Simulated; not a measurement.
# KRb2ScF6: one candidate structure, part 2 of 3

Aim: relax KRb2ScF6 from this start, structure reported for this formula (Fm-3m, No. 225), and see where it ends.

DFT PBE, scalar-relativistic, plane waves, PAW. The steps go on from the part before.

### 4 Relaxing cell and atoms (candidate A)

File input.yaml:

```yaml
crystal:
  lattice:
    - [0.0, 4.5741498181, 4.5741498181]
    - [4.5741498181, 0.0, 4.5741498181]
    - [4.5741498181, 4.5741498181, 0.0]
  atoms:
    - { symbol: K, position: [0.5, 0.5, 0.5] }
    - { symbol: Rb, position: [0.25, 0.25, 0.25] }
    - { symbol: Rb, position: [0.75, 0.75, 0.75] }
    - { symbol: Sc, position: [0.0, 0.0, 0.0] }
    - { symbol: F, position: [0.77817888, 0.22182112, 0.22182112] }
    - { symbol: F, position: [0.22182112, 0.77817888, 0.22182112] }
    - { symbol: F, position: [0.22182112, 0.77817888, 0.77817888] }
    - { symbol: F, position: [0.77817888, 0.22182112, 0.77817888] }
    - { symbol: F, position: [0.22182112, 0.22182112, 0.77817888] }
    - { symbol: F, position: [0.77817888, 0.77817888, 0.22182112] }
basis:
  ecutwfc: 420
kpoints:
  mp_grid: { grid: [4, 4, 4] }
hamiltonian:
  xc: pbe
scf:
  occupations: { method: gaussian, width: 0.02 }
output:
  forces: true
  stress: true
  eigenvalues: true
relax:
  adjacent_minimum: "off"
  f_tol: 0.01
  max_steps: 80
  cell: { stress_tol: 0.05 }
```

Command:

```console
$ dft run input.yaml --threads 1 --pin off --max-ram 2560MiB --backend cpu --events-out ev --progress --plain --runs-dir out
```

The log of the run:

```text
Warning: RAYON_NUM_THREADS=1 ignored (pool sized by the plan → 1); use --threads N
Engine: dft, aarch64-unknown-linux-gnu
Pseudopotentials: kind: paw
Pseudopotential: K, paw, valence charge 9, recommended cutoff 420 eV (normal), K.paw
Pseudopotential: Rb, paw, valence charge 9, recommended cutoff 420 eV (normal), Rb.paw
Pseudopotential: Sc, paw, valence charge 11, recommended cutoff 420 eV (normal), Sc.paw
Pseudopotential: F, paw, valence charge 7, recommended cutoff 420 eV (normal), F.paw
Functional definition: PBE
  parameter kappa = 0.804
  parameter beta = 0.06672455060314922
  exchange = pbe_x(kappa = kappa, mu = beta*pi^2/3)
  correlation = pbe_c(beta = beta)
Crystal: 10 atoms, lattice volume = 191.408 Å³
Basis set: ecut = 420 eV, 3719 PW (Γ), exchange–correlation on 90×90×90 points (8 copies of the dense FFT grid, shifted against one another)
Bands: 50, of which v1, the nominal top of the filled ones, is band 40 counted from 1 (39 counted from 0)
Symmetry: 48 space group operations
Space group: Fm-3m (ITA 225), of the structure as read, at distance tolerance 5.8e-5 Å
k-points: 8 of 64
Non-local potential: K, projectors of the file, l = 0: 3, l = 1: 2, l = 2: 2
Non-local potential: Rb, projectors of the file, l = 0: 3, l = 1: 2, l = 2: 2
Non-local potential: Sc, projectors of the file, l = 0: 3, l = 1: 2, l = 2: 3, l = 3: 1
Non-local potential: F, projectors of the file, l = 0: 2, l = 1: 2, l = 2: 1
PAW form: soft (Blöchl's): semilocal exchange-correlation on the pseudo side does not see the compensation charge
PAW one-centre angular grid: K, 110 points (default); XC on 64 Gauss nodes
PAW one-centre angular grid: Rb, 110 points (default); XC on 64 Gauss nodes
PAW one-centre angular grid: Sc, 590 points (default); XC on 64 Gauss nodes
PAW one-centre angular grid: F, 110 points (default); XC on 64 Gauss nodes
Initial density: superposition of atomic densities (neutral atoms: chi_scale 0, normalization atom), corrected by the library's trained network
Initial wavefunctions: pseudopotential atomic-orbital guess
Functional: x = pbe(κ = 0.804, μ = 0.2195149727645171), c = pbe(β = 0.06672455060314922)
SCF iter   1: F=—  HF=-15074.814342 eV  |F-HF|=—  |Δ(HF+E_count)|=         —  Δρ=4.89e-4  dr2=3.77e-4  ethr=1.77e-3  ⟨swp⟩=7.2  Hψ=1752  notcnv=0  defer=1
preconditioner: auto → Resta (q_TF=auto, 2.359 Å⁻¹)  ε∞=2.8  [insulator: Δε(μ)=6.432 eV  Ē_g=17.486 eV  σ=0.020 eV  W_gap=1.00  n_scr=50 (ndim 8)  ℏωp=23.7 eV  f_vac=0.128  D(μ)=0.00/eV (n_scr^D=0)  ε∞_Penn≈2.8]
SCF iter   2: F=—  HF=-15074.814636 eV  |F-HF|=—  |Δ(HF+E_count)|=   2.94e-4  Δρ=2.66e-4  dr2=1.15e-4  ethr=4.71e-7  ⟨swp⟩=3.0  Hψ=869  notcnv=0  defer=30
SCF iter   3: F=—  HF=-15074.814890 eV  |F-HF|=—  |Δ(HF+E_count)|=   2.54e-4  Δρ=1.75e-4  dr2=4.56e-5  ethr=1.44e-7  ⟨swp⟩=2.0  Hψ=620  notcnv=0  defer=30
SCF iter   4: F=—  HF=-15074.814844 eV  |F-HF|=—  |Δ(HF+E_count)|=   4.56e-5  Δρ=3.42e-5  dr2=3.14e-6  ethr=5.70e-8  ⟨swp⟩=2.0  Hψ=515  notcnv=0  defer=30
SCF iter   5: F=—  HF=-15074.814845 eV  |F-HF|=—  |Δ(HF+E_count)|=   5.63e-7  Δρ=1.21e-5  dr2=2.77e-7  ethr=3.93e-9  ⟨swp⟩=2.0  Hψ=527  notcnv=0  defer=30
SCF iter   6: F=-15074.814845 eV  HF=-15074.814845 eV  |F-HF|=1.13e-8  |Δ(HF+E_count)|=   3.29e-7  Δρ=2.14e-6  dr2=4.71e-9  ethr=1.25e-10  ⟨swp⟩=9.8  Hψ=1750  notcnv=0
SCF 1 converged in 6 iterations: F = -15074.814845 eV  dr2 = 4.71e-9
relax step   1: F+E_penalty+E_count = -15074.81484517 eV  Δ(F+E_penalty+E_count) = +0.000e0 eV  max|allowed force component| = 5.060e-3 eV/Å  Δτ_max = 0.0000 Å  P = +0.341 GPa  Ω = 191.408 Å³  (6 SCF iters, dr2 threshold 1.00e-7 eV, accepted)
Crystal: 10 atoms, lattice volume = 193.338 Å³
Basis set: ecut = 420 eV, 3767 PW (Γ), exchange–correlation on 90×90×90 points (8 copies of the dense FFT grid, shifted against one another)
Initial density: handed on by an earlier stage of this run
Initial wavefunctions: those handed on with the density
iter 1 solved again at ethr=1.71e-6 eV; its pass at ethr=3.10e-3 eV (dr2=1.37e-3 eV) is discarded
SCF iter   1: F=—  HF=-15074.812957 eV  |F-HF|=—  |Δ(HF+E_count)|=         —  Δρ=9.84e-4  dr2=1.61e-3  ethr=1.71e-6  ⟨swp⟩=2.2  Hψ=1778  notcnv=0
preconditioner: auto → Resta (q_TF=auto, 2.355 Å⁻¹)  ε∞=2.8  [insulator: Δε(μ)=6.399 eV  Ē_g=17.467 eV  σ=0.020 eV  W_gap=1.00  n_scr=50 (ndim 8)  ℏωp=23.6 eV  f_vac=0.134  D(μ)=0.00/eV (n_scr^D=0)  ε∞_Penn≈2.8]
SCF iter   2: F=—  HF=-15074.812489 eV  |F-HF|=—  |Δ(HF+E_count)|=   4.68e-4  Δρ=5.29e-4  dr2=2.60e-4  ethr=1.71e-6  ⟨swp⟩=2.0  Hψ=616  notcnv=0
SCF iter   3: F=—  HF=-15074.812370 eV  |F-HF|=—  |Δ(HF+E_count)|=   1.19e-4  Δρ=2.09e-4  dr2=6.78e-5  ethr=3.26e-7  ⟨swp⟩=2.0  Hψ=544  notcnv=0
SCF iter   4: F=—  HF=-15074.812350 eV  |F-HF|=—  |Δ(HF+E_count)|=   1.95e-5  Δρ=5.15e-5  dr2=4.61e-6  ethr=8.48e-8  ⟨swp⟩=2.0  Hψ=591  notcnv=0
SCF iter   5: F=-15074.812351 eV  HF=-15074.812351 eV  |F-HF|=8.48e-8  |Δ(HF+E_count)|=   5.71e-7  Δρ=8.84e-6  dr2=9.68e-8  ethr=3.63e-10  ⟨swp⟩=4.5  Hψ=1950  notcnv=0
SCF 2 converged in 5 iterations: F = -15074.812351 eV  dr2 = 9.68e-8
relax step   2: F+E_penalty+E_count = -15074.81235079 eV  Δ(F+E_penalty+E_count) = +2.494e-3 eV  max|allowed force component| = 2.102e-2 eV/Å  Δτ_max = 0.0057 Å  P = +0.010 GPa  Ω = 193.338 Å³  energy of the carried Pulay correction = -4.317e-3 eV  (5 SCF iters, dr2 threshold 2.90e-7 eV, accepted)
Crystal: 10 atoms, lattice volume = 193.170 Å³
iter 1 solved again at ethr=3.96e-8 eV; its pass at ethr=3.10e-3 eV (dr2=3.17e-5 eV) is discarded
SCF iter   1: F=—  HF=-15074.812889 eV  |F-HF|=—  |Δ(HF+E_count)|=         —  Δρ=2.07e-4  dr2=3.71e-5  ethr=3.96e-8  ⟨swp⟩=2.0  Hψ=1576  notcnv=0
preconditioner: auto → Resta (q_TF=auto, 2.355 Å⁻¹)  ε∞=2.8  [insulator: Δε(μ)=6.382 eV  Ē_g=17.453 eV  σ=0.020 eV  W_gap=1.00  n_scr=50 (ndim 8)  ℏωp=23.6 eV  f_vac=0.132  D(μ)=0.00/eV (n_scr^D=0)  ε∞_Penn≈2.8]
SCF iter   2: F=—  HF=-15074.812663 eV  |F-HF|=—  |Δ(HF+E_count)|=   2.26e-4  Δρ=9.95e-5  dr2=6.40e-6  ethr=3.96e-8  ⟨swp⟩=2.0  Hψ=616  notcnv=0
SCF iter   3: F=—  HF=-15074.812819 eV  |F-HF|=—  |Δ(HF+E_count)|=   1.57e-4  Δρ=3.94e-5  dr2=1.39e-6  ethr=8.00e-9  ⟨swp⟩=2.0  Hψ=664  notcnv=0
SCF iter   4: F=—  HF=-15074.812819 eV  |F-HF|=—  |Δ(HF+E_count)|=   3.24e-7  Δρ=1.05e-5  dr2=8.47e-8  ethr=1.74e-9  ⟨swp⟩=2.0  Hψ=544  notcnv=0
SCF iter   5: F=-15074.812819 eV  HF=-15074.812819 eV  |F-HF|=4.18e-10  |Δ(HF+E_count)|=   1.70e-8  Δρ=1.13e-6  dr2=1.99e-9  ethr=3.45e-11  ⟨swp⟩=4.0  Hψ=1351  notcnv=0
SCF 3 converged in 5 iterations: F = -15074.812819 eV  dr2 = 1.99e-9
relax step   3: F+E_penalty+E_count = -15074.81281882 eV  Δ(F+E_penalty+E_count) = -4.680e-4 eV  max|allowed force component| = 1.115e-4 eV/Å  Δτ_max = 0.0016 Å  P = -0.001 GPa  Ω = 193.170 Å³  energy of the carried Pulay correction = -3.944e-3 eV  (5 SCF iters, dr2 threshold 2.76e-8 eV, accepted)
Initial wavefunctions: pseudopotential atomic-orbital guess (no wavefunctions were taken with the density)
iter 1 solved again at ethr=3.84e-8 eV; its pass at ethr=3.10e-3 eV (dr2=3.07e-5 eV) is discarded
SCF iter   1: F=—  HF=-15074.816019 eV  |F-HF|=—  |Δ(HF+E_count)|=         —  Δρ=6.56e-5  dr2=1.14e-6  ethr=3.84e-8  ⟨swp⟩=4.1  Hψ=2936  notcnv=0
preconditioner: auto → Resta (q_TF=auto, 2.355 Å⁻¹)  ε∞=2.8  [insulator: Δε(μ)=6.385 eV  Ē_g=17.453 eV  σ=0.020 eV  W_gap=1.00  n_scr=50 (ndim 8)  ℏωp=23.6 eV  f_vac=0.132  D(μ)=0.00/eV (n_scr^D=0)  ε∞_Penn≈2.8]
SCF iter   2: F=—  HF=-15074.816003 eV  |F-HF|=—  |Δ(HF+E_count)|=   1.52e-5  Δρ=2.89e-5  dr2=4.20e-7  ethr=1.43e-9  ⟨swp⟩=2.0  Hψ=720  notcnv=0
SCF iter   3: F=—  HF=-15074.816013 eV  |F-HF|=—  |Δ(HF+E_count)|=   9.27e-6  Δρ=1.46e-5  dr2=4.47e-8  ethr=5.25e-10  ⟨swp⟩=2.0  Hψ=530  notcnv=0
SCF iter   4: F=—  HF=-15074.816015 eV  |F-HF|=—  |Δ(HF+E_count)|=   2.72e-6  Δρ=7.41e-7  dr2=5.86e-10  ethr=5.59e-11  ⟨swp⟩=2.0  Hψ=664  notcnv=0
SCF iter   5: F=-15074.816015 eV  HF=-15074.816015 eV  |F-HF|=2.91e-11  |Δ(HF+E_count)|=  9.57e-10  Δρ=1.45e-7  dr2=1.52e-11  ethr=1.00e-12  ⟨swp⟩=5.1  Hψ=1391  notcnv=0
SCF 4 converged in 5 iterations: F = -15074.816015 eV  dr2 = 1.52e-11
relax step   4: F+E_penalty+E_count = -15074.81601538 eV  Δ(F+E_penalty+E_count) = -3.197e-3 eV  max|allowed force component| = 1.270e-5 eV/Å  Δτ_max = 0.0000 Å  P = +0.045 GPa  Ω = 193.170 Å³  stress off target by 4.47e-2 GPa  SCF on the basis re-selected at this cell (its energy is not comparable with the rows above)  (5 SCF iters)
basis re-selected at this cell: Δ(F+E_penalty+E_count) = -3.197e-3 eV, ΔP = +0.046 GPa vs the last step (what re-selecting the basis moved, of the pressure what is left beyond the Pulay correction that the steps carried, after the strain that the cell walked since its last selection, with what the two solves' SCF thresholds leave and, on support functions, any second-order correction that the steps lacked; it is no measure of the basis error at this ecutwfc). This SCF's stress stands 4.47e-2 GPa from its target on what of the cell is left free (relax.cell.stress_tol is 5.00e-2 GPa) and its largest allowed force component is 1.27e-5 eV/Å (relax.f_tol is 1.00e-2 eV/Å): within both
SCF converged after 5 iterations
Free energy (F): -15074.816015 eV
Harris-Foulkes:  -15074.816015 eV  (|F-HF|=2.91e-11)
Internal energy: -15074.816015 eV  (E = F + TS)
E sigma→0 (E₀):  -15074.816015 eV
Fermi energy:    4.346128 eV
--- Per-component energies (eV) ---
  E_band       = -687.023049
  E_kinetic    = 2144.014986
  E_local      = -6877.417487  (includes V_loc(G=0)·N_el)
  E_nonlocal   = 875.542842
  E_hartree    = 2485.488593
  E_xc         = -985.276953
  E_vxc        = -1188.827219  (∫ρ·V_xc dr)
  E_paw        = -8173.919359  (= ΣΔE_a)
  E_vpaw       = -611.325872  (= ΣTr[D̂ρ^β])
  E_aug_tail   = 0.012485  (compensation charges beyond the density's cutoff)
  E_ewald      = -4543.261123
  E_smearing   = -0.000000  (= −TS)
  E_closure    = -0.000000  (closes the sum)
  Σ components = -15074.816015   (vs F -15074.816015, Δ=0.00e0)
--- Forces (eV/Å), atoms counted from 1 ---
  atom   1  K      0.00000000     0.00000000     0.00000000
  atom   2  Rb     0.00000000     0.00000000     0.00000000
  atom   3  Rb    -0.00000000    -0.00000000    -0.00000000
  atom   4  Sc    -0.00000000     0.00000000     0.00000000
  atom   5  F      0.00001270     0.00000000     0.00000000
  atom   6  F      0.00000000     0.00001270     0.00000000
  atom   7  F     -0.00001270    -0.00000000    -0.00000000
  atom   8  F     -0.00000000    -0.00001270    -0.00000000
  atom   9  F      0.00000000     0.00000000     0.00001270
  atom  10  F     -0.00000000    -0.00000000    -0.00001270
  max |Σ_I F_I| component: 4.36e-18 eV/Å
--- Stress (GPa, compression-positive) ---
        0.044709      -0.000000      -0.000000
       -0.000000       0.044709      -0.000000
       -0.000000       0.000000       0.044709
  P = ⅓ Tr σ = 0.0447 GPa (0.447 kbar)
--- Band table (eV; the first three rows and the last of 8) ---
  k-point 0: bands = ["-44.5043", "-24.1499", "-23.3751", "-23.3751", "-23.3751", "-22.0038", "-21.9836", "-18.1840", "-18.0375", "-18.0375", "-17.6962", "-17.6962", "-17.6962", "-7.7051", "-7.7051", "-7.7051", "-6.1761", "-6.1761", "-6.1761", "-6.0454", "-6.0454", "-6.0454", "-0.6474", "-0.4331", "-0.4331", "-0.1816", "-0.1816", "-0.1816", "0.2228", "0.2228", "0.2228", "0.7317", "0.7317", "0.7317", "0.9351", "0.9351", "0.9351", "1.1537", "1.1537", "1.1537", "7.5385", "8.2998", "8.2998", "8.2998", "9.8609", "9.8609", "10.8011", "10.8011", "10.8011", "10.8242"]
  k-point 1: bands = ["-44.5043", "-24.1507", "-23.3750", "-23.3750", "-23.3740", "-21.9998", "-21.9858", "-18.1973", "-18.0473", "-18.0473", "-17.6878", "-17.6861", "-17.6861", "-7.7092", "-7.7092", "-7.7087", "-6.1492", "-6.1492", "-6.1246", "-6.0566", "-6.0566", "-6.0433", "-0.5201", "-0.3530", "-0.3530", "-0.2285", "-0.1588", "-0.1588", "0.1027", "0.2007", "0.2007", "0.6629", "0.6629", "0.7446", "0.7635", "0.8687", "0.8687", "1.1024", "1.1024", "1.1194", "8.1156", "8.3405", "8.3405", "8.3463", "10.1133", "10.1133", "10.6383", "10.8480", "10.8480", "11.1547"]
  k-point 2: bands = ["-44.5043", "-24.1515", "-23.3749", "-23.3749", "-23.3729", "-21.9927", "-21.9911", "-18.2104", "-18.0567", "-18.0567", "-17.6798", "-17.6765", "-17.6765", "-7.7133", "-7.7133", "-7.7122", "-6.0972", "-6.0972", "-6.0930", "-6.0930", "-6.0619", "-6.0513", "-0.3606", "-0.2535", "-0.2535", "-0.2353", "-0.1304", "-0.1304", "-0.0530", "0.1610", "0.1610", "0.5247", "0.5853", "0.5853", "0.8028", "0.8071", "0.8071", "1.0482", "1.0482", "1.0772", "8.3798", "8.3798", "8.3852", "9.4124", "9.4621", "10.3889", "10.3889", "11.1775", "11.1775", "11.3854"]
  k-point 7: bands = ["-44.5043", "-24.1500", "-23.3757", "-23.3757", "-23.3740", "-21.9913", "-21.9913", "-18.2017", "-18.0488", "-18.0386", "-17.6971", "-17.6971", "-17.6792", "-7.7149", "-7.6999", "-7.6999", "-6.1281", "-6.1051", "-6.0803", "-6.0803", "-6.0228", "-6.0170", "-0.5334", "-0.4949", "-0.2733", "-0.2702", "-0.2702", "-0.0791", "0.0976", "0.2020", "0.2020", "0.6479", "0.6479", "0.6896", "0.7461", "0.8069", "0.8069", "0.9258", "1.0596", "1.0596", "8.3840", "8.3840", "8.4243", "9.8108", "9.9213", "9.9213", "10.4698", "10.7795", "11.2158", "11.2158"]
--- Relaxed structure (3 steps of the walk, 3 accepted, 1 SCFs on fresh bases) ---
  F+E_penalty+E_count = -15074.81601538 eV   max|allowed force component| = 1.270e-5 eV/Å   (the final SCF, on the basis selected at the relaxed cell)
  cell:  # Å, volume = 193.1702 Å³
    - [-2.786531580489777e-35, 4.588140741467784, 4.588140741467784]
    - [4.588140741467784, 2.4282632344268044e-34, 4.588140741467784]
    - [4.588140741467784, 4.588140741467784, 6.050754289063512e-35]
  atoms:
    - { symbol: K, position: [0.5, 0.5, 0.5] }
    - { symbol: Rb, position: [0.25, 0.25, 0.25] }
    - { symbol: Rb, position: [0.75, 0.75, 0.75] }
    - { symbol: Sc, position: [4.977590705949594e-20, 1.1851406442737107e-20, -1.1851406442737125e-20] }
    - { symbol: F, position: [0.77862604348099, 0.22137395651901004, 0.22137395651901004] }
    - { symbol: F, position: [0.22137395651901004, 0.77862604348099, 0.22137395651901004] }
    - { symbol: F, position: [0.22137395651901015, 0.7786260434809898, 0.77862604348099] }
    - { symbol: F, position: [0.7786260434809898, 0.22137395651901015, 0.77862604348099] }
    - { symbol: F, position: [0.22137395651901004, 0.22137395651901004, 0.77862604348099] }
    - { symbol: F, position: [0.7786260434809898, 0.7786260434809898, 0.22137395651901015] }
```

Run time: 18 s. Hardware: 1 thread of Arm Neoverse V2, shared host; peak memory 0.47 GiB.

Step by step:

| step | E - E(step 1) (eV/cell) | largest force component (eV/Å) | pressure (GPa) | volume (Å³) |
| --- | --- | --- | --- | --- |
| 1 | 0.0000 | 0.0051 | 0.34 | 191.41 |
| 2 | 0.0025 | 0.0210 | 0.01 | 193.34 |
| 3 | 0.0020 | 0.0001 | 0.00 | 193.17 |
| 4 | -0.0012 | 0.0000 | 0.04 | 193.17 |

Step 1 is the start. Step 4 repeats the geometry before it on a plane-wave basis chosen anew for that cell, so its energy need not be comparable with the rows above. The walk judges its steps with a correction for the finite basis (Pulay term) that this column leaves out, so accepted steps can climb here and lower ones be refused.

Lengths and angles in the start's conventional setting:

|  | before | after | change |
| --- | --- | --- | --- |
| a (Å) | 9.148 | 9.176 | +0.3 % |
| b (Å) | 9.148 | 9.176 | +0.3 % |
| c (Å) | 9.148 | 9.176 | +0.3 % |
| volume (Å³/atom) | 19.14 | 19.32 | +0.9 % |
| shortest distance (Å) | 2.029 | 2.031 | +0.1 % |
| space group (0.01 Å) | Fm-3m | Fm-3m | same |

The run keeps the 48 symmetry operations of the start, so it could not have lowered the symmetry.

(Continued in part 3 of 3.)
